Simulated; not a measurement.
# AlV: an axial (c/a) deformation path

The task, for AlV: look for other minima along an axial (c/a) path.

Computed with an electronic-structure code (DFT PBEsol, scalar-relativistic, plane waves, PAW, unless a step's input says otherwise).

1 further run of the same task is left out (it didn't finish).

## 1. The system as given

The structure is orthorhombic, space group Cmmm (No. 65). Conventional cell: a = 3.536 Å, b = 3.912 Å, c = 4.054 Å, α = 90.00°, β = 90.00°, γ = 90.00°. Al (site symmetry mmm) is surrounded by 4 Al at 2.64 Å and 8 V at 2.69 to 2.82 Å. V (site symmetry mmm) has 4 V at 2.64 Å and 8 Al at 2.69 to 2.82 Å as nearest neighbours.

As a file:

```cif
data_structure
_symmetry_space_group_name_H-M 'Cmmm'
_symmetry_Int_Tables_number 65
_cell_length_a 3.5363
_cell_length_b 3.9122
_cell_length_c 4.0544
_cell_angle_alpha 90.000
_cell_angle_beta 90.000
_cell_angle_gamma 90.000
_cell_volume 56.09
loop_
_atom_site_label
_atom_site_type_symbol
_atom_site_symmetry_multiplicity
_atom_site_Wyckoff_symbol
_atom_site_fract_x
_atom_site_fract_y
_atom_site_fract_z
_atom_site_occupancy
Al1 Al 2 a 0.00000 0.00000 0.00000 1
V1 V 2 c 0.50000 0.00000 0.50000 1
```

Source of the structure: the Materials Project (structure only).

## 2. Quick check of gap, pressure and forces

input.yaml reads:

```yaml
crystal:
  lattice:
    - [1.76817185, -1.9561170771, 0.0]
    - [1.76817185, 1.9561170771, 0.0]
    - [0.0, 0.0, 4.0544070659]
  atoms:
    - { symbol: Al, position: [0.0, 0.0, 0.0] }
    - { symbol: V, position: [0.5, 0.5, 0.5], spin: 2.0 }
basis:
  ecutwfc: 420
kpoints:
  mp_grid: { grid: [6, 6, 4] }
hamiltonian:
  xc: pbesol
scf:
  occupations: { method: gaussian, width: 0.1 }
  lower_state_search: "off"
output:
  forces: true
  stress: true
  eigenvalues: true
  populations: true
magnetization:
  spin_polarized: true
```

The run is started by

```
$ dft run input.yaml --threads 1 --pin off --max-ram 1228MiB --backend cpu --events-out ev --progress --plain --runs-dir out
```

Log, shortened:

```text
Warning: RAYON_NUM_THREADS=1 ignored (pool sized by the plan → 1); use --threads N
[...]
Pseudopotentials: kind: paw
Pseudopotential: Al, paw, valence charge 3, recommended cutoff 420 eV (normal), Al.paw
Pseudopotential: V, paw, valence charge 13, recommended cutoff 420 eV (normal), V.paw
Functional definition: PBEsol
[...]
Crystal: 2 atoms, lattice volume = 28.046 Å³
Basis set: ecut = 420 eV, 543 PW (Γ), exchange–correlation on 36×36×60 points (8 copies of the dense FFT grid, shifted against one another)
Bands: 13, of which v1, the nominal top of the filled ones, is band 8 counted from 1 (7 counted from 0)
Symmetry: 8 space group operations
Space group: Cmmm (ITA 65), of the structure as read, at distance tolerance 3.0e-5 Å
Magnetic group: BNS 65.481 (UNI 579), of the structure as read, at distance tolerance 3.0e-5 Å
k-points: 39 of 144
[...]
Starting moments: Σ|m| = 2 μB on 1 of 2 sites
[...]
SCF iter   1: F=—  HF=-3410.044417 eV  |F-HF|=—  |Δ(HF+E_count)|=         —  Δρ=9.53e-2 (↑9.53e-2 ↓6.17e-2)  dr2=6.83e-1  dr2_m=1.47e0  M=0.714 μB ∫|m|=0.832 μB  β_m=0.30  ethr=3.10e-3  ⟨swp⟩=4.0  Hψ=4783  notcnv=0
[...]
spin-set hold released at iteration 9 (site moments contracting): the magnetisation degrees of freedom join the quasi-Newton model from the next iteration; the mixer history was flushed
[...]
SCF iter  18: F=-3410.310767 eV  HF=-3410.310767 eV  |F-HF|=3.64e-12  |Δ(HF+E_count)|=  8.96e-11  Δρ=1.09e-7 (↑1.00e-7 ↓1.09e-7)  dr2=8.12e-13  dr2_m=2.48e-12  M=0.000 μB ∫|m|=0.000 μB  ethr=1.00e-12  ⟨swp⟩=1.0  Hψ=2616  notcnv=0
WARN: the starting moments were not kept: the SCF closed with an absolute magnetisation of 1.3e-6 μB, where they sum to 2 μB in size (1 site). That is at most 0.1 of that sum. Measured as dr2_m measures the in/out step, that magnetisation stands 4.1e-13 eV from none, at or under the [...]
SCF converged after 18 iterations
Magnetization: 0.0000 μB (8.0000 up, 8.0000 down)
Absolute magnetization: 0.0000 μB (∫|ρ↑−ρ↓|, with the PAW one-centre terms)
Spin contamination: 0.0000 ħ² per cell (⟨S²⟩ above its minimum at these occupations)
Per-site moments (μB) at R_I (Å): [(-9.623984484308236e-8, 1.0876887191630482), (4.0869051465554533e-8, 1.0876887191630482)]
Free energy (F): -3410.310767 eV
[...]
E sigma→0 (E₀):  -3410.309640 eV
Entropy (-TS):   -0.002252 eV (-1.126 meV/atom)
Fermi energy:    12.780549 eV
[...]
--- Forces (eV/Å), atoms counted from 1 ---
  atom   1  Al     0.00000000     0.00000000     0.00000000
  atom   2  V      0.00000000     0.00000000     0.00000000
[...]
--- Stress (GPa, compression-positive) ---
       -2.839742       0.000000       0.000000
        0.000000      -2.108331       0.000000
        0.000000       0.000000      -1.647843
  P = ⅓ Tr σ = -2.1986 GPa (-21.986 kbar)
--- Band table (eV; the first three rows and the last of 78) ---
  k-point 0 ↑: bands = ["-51.1448", "-25.2061", "-24.8007", "-24.7173", "2.6692", "9.9178", "11.0865", "11.3912", "13.9833", "14.3015", "15.1519", "17.8499", "22.3112"]
[...]
--- Löwdin populations: 2 sites ---
  site symbol       q [e]    m [muB]
     0     Al      3.3281    -0.0000
     1      V     12.5606     0.0000
  spilling = 0.006955 (of n_electrons = 16.000000)
```

Run time: 4.5 s. Hardware: 1 thread of an Arm CPU, shared host; peak memory 0.28 GiB.

Site by site:

| atom | Löwdin electrons |
| --- | --- |
| Al1 | 3.33 |
| V2 | 12.56 |

The cell is taken as given, not relaxed at this level.

## 3. Zero of the scan

input.yaml reads:

```yaml
crystal:
  lattice:
    - [1.76817185, -1.9561170771, 0.0]
    - [1.76817185, 1.9561170771, 0.0]
    - [0.0, 0.0, 4.0544070659]
  atoms:
    - { symbol: Al, position: [0.0, 0.0, 0.0] }
    - { symbol: V, position: [0.5, 0.5, 0.5] }
basis:
  ecutwfc: 420
kpoints:
  mp_grid: { grid: [20, 20, 14] }
hamiltonian:
  xc: pbesol
scf:
  occupations: { method: gaussian, width: 0.15 }
output:
  forces: true
  stress: true
  eigenvalues: true
```

The run is started by

```
$ dft run input.yaml --threads 1 --pin off --max-ram 1228MiB --backend cpu --events-out ev --progress --plain --runs-dir out
```

Log, shortened:

```text
Warning: RAYON_NUM_THREADS=1 ignored (pool sized by the plan → 1); use --threads N
[...]
[... 4 set-up lines as earlier in the session ...]
[...]
Crystal: 2 atoms, lattice volume = 28.046 Å³
Basis set: ecut = 420 eV, 543 PW (Γ), exchange–correlation on 36×36×60 points (8 copies of the dense FFT grid, shifted against one another)
Bands: 12, of which v1, the nominal top of the filled ones, is band 8 counted from 1 (7 counted from 0)
[... 2 set-up lines as earlier in the session ...]
k-points: 888 of 5600
[...]
SCF iter   1: F=—  HF=-3410.260127 eV  |F-HF|=—  |Δ(HF+E_count)|=         —  Δρ=8.32e-3  dr2=1.10e-2  ethr=1.77e-3  ⟨swp⟩=4.1  Hψ=51675  notcnv=0
[...]
SCF iter   6: F=-3410.256995 eV  HF=-3410.256995 eV  |F-HF|=7.03e-10  |Δ(HF+E_count)|=   1.23e-8  Δρ=2.74e-6  dr2=7.83e-10  ethr=1.79e-10  ⟨swp⟩=2.1  Hψ=33510  notcnv=0
[...]
SCF converged after 6 iterations
Free energy (F): -3410.256995 eV
[...]
E sigma→0 (E₀):  -3410.249631 eV
Entropy (-TS):   -0.014729 eV (-7.364 meV/atom)
Fermi energy:    12.649157 eV
[...]
--- Forces (eV/Å), atoms counted from 1 ---
  atom   1  Al     0.00000000     0.00000000     0.00000000
  atom   2  V      0.00000000     0.00000000     0.00000000
[...]
--- Stress (GPa, compression-positive) ---
       -1.952613       0.000000       0.000000
        0.000000      -1.228314       0.000000
        0.000000       0.000000      -2.420072
  P = ⅓ Tr σ = -1.8670 GPa (-18.670 kbar)
--- Band table (eV; the first three rows and the last of 888) ---
  k-point 0: bands = ["-51.1536", "-25.2114", "-24.8061", "-24.7331", "2.6731", "9.9078", "11.0730", "11.3969", "13.9816", "14.2936", "15.1407", "17.8462"]
[...]
```

Run time: 18 s. Hardware: 1 thread of an Arm CPU, shared host; peak memory 0.55 GiB.

Reference values: F = -3410.2570 eV; pressure -1.87 GPa; largest force 0.000 eV/Å; gap on the mesh none (metal).

## 4. Changing settings: ecutwfc 14.7 Ry, ecutrho_ratio 8

Changes to input.yaml since step 3:

```diff
@@ -9,3 +9,4 @@
 basis:
-  ecutwfc: 420
+  ecutwfc: "14.7 Ry"
+  ecutrho_ratio: 8
 kpoints:
@@ -18,3 +19,3 @@
   forces: true
+  eigenvalues: true
   stress: true
-  eigenvalues: true
```

The run is started by

```
$ dft run input.yaml --threads 1 --pin off --max-ram 1228MiB --backend cpu --events-out ev --progress --plain --runs-dir out
```

Log, shortened:

```text
Warning: basis.ecutwfc = 200.00368890801178 eV is below the records' recommended 420 eV, and the density's cutoff is lower with it unless basis.ecutrho_ratio is high enough to keep the records' density cutoff: compare with a run at a higher cutoff
Warning: basis.ecutrho_ratio = 8 (ecutrho = 1600.0295112640943 eV) is below the records' recommended 1680 eV
Warning: RAYON_NUM_THREADS=1 ignored (pool sized by the plan → 1); use --threads N
[...]
[... 4 set-up lines as earlier in the session ...]
[...]
Crystal: 2 atoms, lattice volume = 28.046 Å³
Basis set: ecut = 200.00368890801178 eV, 173 PW (Γ), exchange–correlation on 36×36×54 points (8 copies of the dense FFT grid, shifted against one another)
Bands: 12, of which v1, the nominal top of the filled ones, is band 8 counted from 1 (7 counted from 0)
[... 1 set-up line as earlier in the session ...]
[...]
SCF iter   7: F=-3402.714114 eV  HF=-3402.714114 eV  |F-HF|=2.44e-8  |Δ(HF+E_count)|=   2.99e-8  Δρ=9.16e-6  dr2=2.70e-8  ethr=6.25e-10  ⟨swp⟩=4.7  Hψ=40571  notcnv=0
the search or the solves at the SCF's close seem to have found levels that the self-consistency loop had missed (the run counts 2). By its estimate they hold under 1e-12 electrons; where the run keeps them, the occupations were computed again with them
[...]
SCF converged after 7 iterations
Free energy (F): -3402.714114 eV
[...]
E sigma→0 (E₀):  -3402.706399 eV
Entropy (-TS):   -0.015429 eV (-7.715 meV/atom)
Fermi energy:    12.557867 eV
[...]
--- Forces (eV/Å), atoms counted from 1 ---
  atom   1  Al     0.00000000     0.00000000     0.00000000
  atom   2  V      0.00000000     0.00000000     0.00000000
[...]
--- Stress (GPa, compression-positive) ---
       -8.819743       0.000000       0.000000
        0.000000      -4.251958       0.000000
        0.000000       0.000000     -11.586858
  P = ⅓ Tr σ = -8.2195 GPa (-82.195 kbar)
--- Band table (eV; the first three rows and the last of 888) ---
  k-point 0: bands = ["-53.2099", "-26.7528", "-26.0876", "-25.9395", "2.5927", "9.8211", "11.4214", "11.5987", "13.8570", "14.0769", "15.1956", "17.7785"]
[...]
```

It took 12 s on 1 thread of an Arm CPU, shared host; peak memory 0.4 GiB.

| run | ending | energy change | pressure (GPa) | gap (eV) | force (eV/Å) | cycles | time |
| --- | --- | --- | --- | --- | --- | --- | --- |
| step 3 | converged | 0 | -1.9 | 0.00 | 0.00 | 6 | 18 s |
| variant | converged | +3.77 eV/atom | -8.2 | 0.00 | 0.00 | 7 | 12 s |

Changing the cutoff and numerical grids moves the energy by +3.77 eV/atom, and the pressure goes from -1.9 to -8.2 GPa. The log warns that the cutoff is under what these potentials recommend, so the shift holds truncation error. Cost: 7 SCF cycles against 6, 12 s against 18 s. These settings are too coarse to quote as the system's properties.

## 5. The scan: an axial (c/a) deformation path

At fixed volume and fractional coordinates, lengths along (0.000, 0.000, 1.000) are scaled against those across it; ρ is that ratio over its starting value.

## 6. Point ρ = 0.850

Changes to input.yaml since step 3:

```diff
@@ -2,5 +2,5 @@
   lattice:
-    - [1.76817185, -1.9561170771, 0.0]
-    - [1.76817185, 1.9561170771, 0.0]
-    - [0.0, 0.0, 4.0544070659]
+    - [1.8666010118, -2.065008622, 0.0]
+    - [1.8666010118, 2.065008622, 0.0]
+    - [0.0, 0.0, 3.638088844]
   atoms:
```

The run is started by

```
$ dft run input.yaml --threads 1 --pin off --max-ram 1228MiB --backend cpu --events-out ev --progress --plain --runs-dir out
```

Log, shortened:

```text
Warning: RAYON_NUM_THREADS=1 ignored (pool sized by the plan → 1); use --threads N
[...]
[... 4 set-up lines as earlier in the session ...]
[...]
Crystal: 2 atoms, lattice volume = 28.046 Å³
Basis set: ecut = 420 eV, 557 PW (Γ), exchange–correlation on 40×40×50 points (8 copies of the dense FFT grid, shifted against one another)
Bands: 12, of which v1, the nominal top of the filled ones, is band 8 counted from 1 (7 counted from 0)
[... 2 set-up lines as earlier in the session ...]
k-points: 888 of 5600
[...]
SCF iter   1: F=—  HF=-3410.114685 eV  |F-HF|=—  |Δ(HF+E_count)|=         —  Δρ=5.00e-3  dr2=5.59e-3  ethr=1.77e-3  ⟨swp⟩=4.2  Hψ=51702  notcnv=0
[...]
SCF iter   6: F=-3410.112868 eV  HF=-3410.112868 eV  |F-HF|=8.30e-10  |Δ(HF+E_count)|=   1.52e-8  Δρ=4.61e-6  dr2=2.45e-9  ethr=6.25e-10  ⟨swp⟩=4.1  Hψ=32474  notcnv=0
[...]
SCF converged after 6 iterations
Free energy (F): -3410.112868 eV
[...]
E sigma→0 (E₀):  -3410.104002 eV
Entropy (-TS):   -0.017733 eV (-8.867 meV/atom)
Fermi energy:    12.636648 eV
[...]
--- Forces (eV/Å), atoms counted from 1 ---
  atom   1  Al     0.00000000     0.00000000     0.00000000
  atom   2  V      0.00000000     0.00000000     0.00000000
[...]
--- Stress (GPa, compression-positive) ---
       -2.185928       0.000000       0.000000
        0.000000      -8.659120       0.000000
        0.000000       0.000000       6.476341
  P = ⅓ Tr σ = -1.4562 GPa (-14.562 kbar)
--- Band table (eV; the first three rows and the last of 888) ---
  k-point 0: bands = ["-51.1757", "-25.2140", "-24.9666", "-24.8955", "2.8243", "10.2765", "11.0690", "13.3502", "13.6198", "13.9904", "14.5973", "19.8356"]
[...]
```

Wall time 17 s (1 thread of an Arm CPU, shared host); peak memory 0.55 GiB.

## 7. Point ρ = 1.200

Changes to input.yaml since step 6:

```diff
@@ -2,5 +2,5 @@
   lattice:
-    - [1.8666010118, -2.065008622, 0.0]
-    - [1.8666010118, 2.065008622, 0.0]
-    - [0.0, 0.0, 3.638088844]
+    - [1.6639134161, -1.8407766463, 0.0]
+    - [1.6639134161, 1.8407766463, 0.0]
+    - [0.0, 0.0, 4.5784117497]
   atoms:
```

The run is started by

```
$ dft run input.yaml --threads 1 --pin off --max-ram 1228MiB --backend cpu --events-out ev --progress --plain --runs-dir out
```

Log, shortened:

```text
Warning: RAYON_NUM_THREADS=1 ignored (pool sized by the plan → 1); use --threads N
[...]
[... 4 set-up lines as earlier in the session ...]
[...]
Crystal: 2 atoms, lattice volume = 28.046 Å³
Basis set: ecut = 420 eV, 553 PW (Γ), exchange–correlation on 36×36×64 points (8 copies of the dense FFT grid, shifted against one another)
Bands: 12, of which v1, the nominal top of the filled ones, is band 8 counted from 1 (7 counted from 0)
[... 2 set-up lines as earlier in the session ...]
k-points: 888 of 5600
[...]
SCF iter   1: F=—  HF=-3409.861327 eV  |F-HF|=—  |Δ(HF+E_count)|=         —  Δρ=8.33e-3  dr2=1.25e-2  ethr=1.77e-3  ⟨swp⟩=4.1  Hψ=52523  notcnv=0
[...]
SCF iter   6: F=-3409.858386 eV  HF=-3409.858386 eV  |F-HF|=1.29e-9  |Δ(HF+E_count)|=   2.10e-8  Δρ=3.54e-6  dr2=1.90e-9  ethr=2.44e-10  ⟨swp⟩=1.6  Hψ=32735  notcnv=0
[...]
SCF converged after 6 iterations
Free energy (F): -3409.858386 eV
[...]
E sigma→0 (E₀):  -3409.848482 eV
Entropy (-TS):   -0.019807 eV (-9.903 meV/atom)
Fermi energy:    12.783194 eV
[...]
--- Forces (eV/Å), atoms counted from 1 ---
  atom   1  Al     0.00000000     0.00000000     0.00000000
  atom   2  V     -0.00000000     0.00000000     0.00000000
[...]
--- Stress (GPa, compression-positive) ---
        9.019289       0.000000       0.000000
        0.000000      18.839361       0.000000
        0.000000       0.000000     -24.801561
  P = ⅓ Tr σ = 1.0190 GPa (10.190 kbar)
--- Band table (eV; the first three rows and the last of 888) ---
  k-point 0: bands = ["-51.0526", "-25.1131", "-24.4752", "-24.4039", "2.4169", "9.4277", "9.7671", "10.9350", "14.6191", "14.8630", "15.5246", "15.8980"]
[...]
```

It took 17 s on 1 thread of an Arm CPU, shared host; peak memory 0.55 GiB.

## 8. ρ = 0.920

Changes to input.yaml since step 7:

```diff
@@ -2,5 +2,5 @@
   lattice:
-    - [1.6639134161, -1.8407766463, 0.0]
-    - [1.6639134161, 1.8407766463, 0.0]
-    - [0.0, 0.0, 4.5784117497]
+    - [1.8180055151, -2.0112477384, 0.0]
+    - [1.8180055151, 2.0112477384, 0.0]
+    - [0.0, 0.0, 3.8351813223]
   atoms:
```

The run is started by

```
$ dft run input.yaml --threads 1 --pin off --max-ram 1228MiB --backend cpu --events-out ev --progress --plain --runs-dir out
```

Log, shortened:

```text
Warning: RAYON_NUM_THREADS=1 ignored (pool sized by the plan → 1); use --threads N
[...]
[... 4 set-up lines as earlier in the session ...]
[...]
Crystal: 2 atoms, lattice volume = 28.046 Å³
Basis set: ecut = 420 eV, 549 PW (Γ), exchange–correlation on 40×40×54 points (8 copies of the dense FFT grid, shifted against one another)
Bands: 12, of which v1, the nominal top of the filled ones, is band 8 counted from 1 (7 counted from 0)
[... 2 set-up lines as earlier in the session ...]
k-points: 888 of 5600
[...]
SCF iter   1: F=—  HF=-3410.211993 eV  |F-HF|=—  |Δ(HF+E_count)|=         —  Δρ=6.11e-3  dr2=5.99e-3  ethr=1.77e-3  ⟨swp⟩=4.2  Hψ=51737  notcnv=0
[...]
SCF iter   6: F=-3410.210209 eV  HF=-3410.210209 eV  |F-HF|=1.66e-10  |Δ(HF+E_count)|=   1.40e-8  Δρ=2.41e-6  dr2=7.29e-10  ethr=1.13e-10  ⟨swp⟩=1.2  Hψ=32792  notcnv=0
[...]
SCF converged after 6 iterations
Free energy (F): -3410.210209 eV
[...]
E sigma→0 (E₀):  -3410.202103 eV
Entropy (-TS):   -0.016213 eV (-8.107 meV/atom)
Fermi energy:    12.615579 eV
[...]
--- Forces (eV/Å), atoms counted from 1 ---
  atom   1  Al     0.00000000     0.00000000     0.00000000
  atom   2  V      0.00000000     0.00000000     0.00000000
[...]
--- Stress (GPa, compression-positive) ---
       -3.089543       0.000000       0.000000
        0.000000      -6.179314       0.000000
        0.000000       0.000000       4.374264
  P = ⅓ Tr σ = -1.6315 GPa (-16.315 kbar)
--- Band table (eV; the first three rows and the last of 888) ---
  k-point 0: bands = ["-51.1876", "-25.2422", "-24.9152", "-24.8408", "2.7599", "10.0963", "11.0785", "12.3353", "13.7512", "14.0970", "14.8438", "18.8828"]
[...]
```

It took 17 s on 1 thread of an Arm CPU, shared host; peak memory 0.55 GiB.

## 9. The same system, input altered

Changes to input.yaml since step 8:

```diff
@@ -11,3 +11,3 @@
 kpoints:
-  mp_grid: { grid: [20, 20, 14] }
+  mp_grid: { grid: [20, 20, 14], kspacing: 0.3 }
 hamiltonian:
@@ -16,5 +16,6 @@
   occupations: { method: gaussian, width: 0.15 }
+  max_iter: 75
 output:
   forces: true
+  eigenvalues: true
   stress: true
-  eigenvalues: true
```

The run is started by

```
$ dft run input.yaml --threads 1 --pin off --max-ram 1228MiB --backend cpu --events-out ev --progress --plain --runs-dir out
```

Log:

```text
Error: invalid value for `kpoints.mp_grid.kspacing`: mutually exclusive with `grid` — set one or the other
```

Wall time 0.13 s (1 thread, shared host); peak memory 0.08 GiB.

## 10. Diagnosis

The program refused the input before any cycle. The line that matters: «invalid value for `kpoints.mp_grid.kspacing`: mutually exclusive with `grid` — set one or the other»

The suspect setting: kpoints.mp_grid.kspacing is 0.3. No mesh follows from the k-point block as it stands.

The cure: delete kpoints.mp_grid.kspacing.

## 11. Results of the scan

The scan, with free energies counted from the undisturbed cell:

| ρ | ΔE (meV/atom) | pressure (GPa) | space group |
| --- | --- | --- | --- |
| 0.850 | 72.1 | -1.5 | Cmmm |
| 0.920 | 23.4 | -1.6 | Cmmm |
| 1.000 | 0.0 | -1.9 | Cmmm |
| 1.200 | 199.3 | 1.0 | Cmmm |

## 12. Summary of results

| quantity | value |
| --- | --- |
| highest point | 199.3 meV/atom at ρ = 1.200 |
| step 4, run with ecutwfc 14.7 Ry, ecutrho_ratio 8 (against step 3) | +3.77 eV/atom; the pressure goes from -1.9 to -8.2 GPa |
| step 9, run with kspacing 0.3 (against step 8) | refused |

**Reading.** No sampled point lies below the undisturbed cell. 
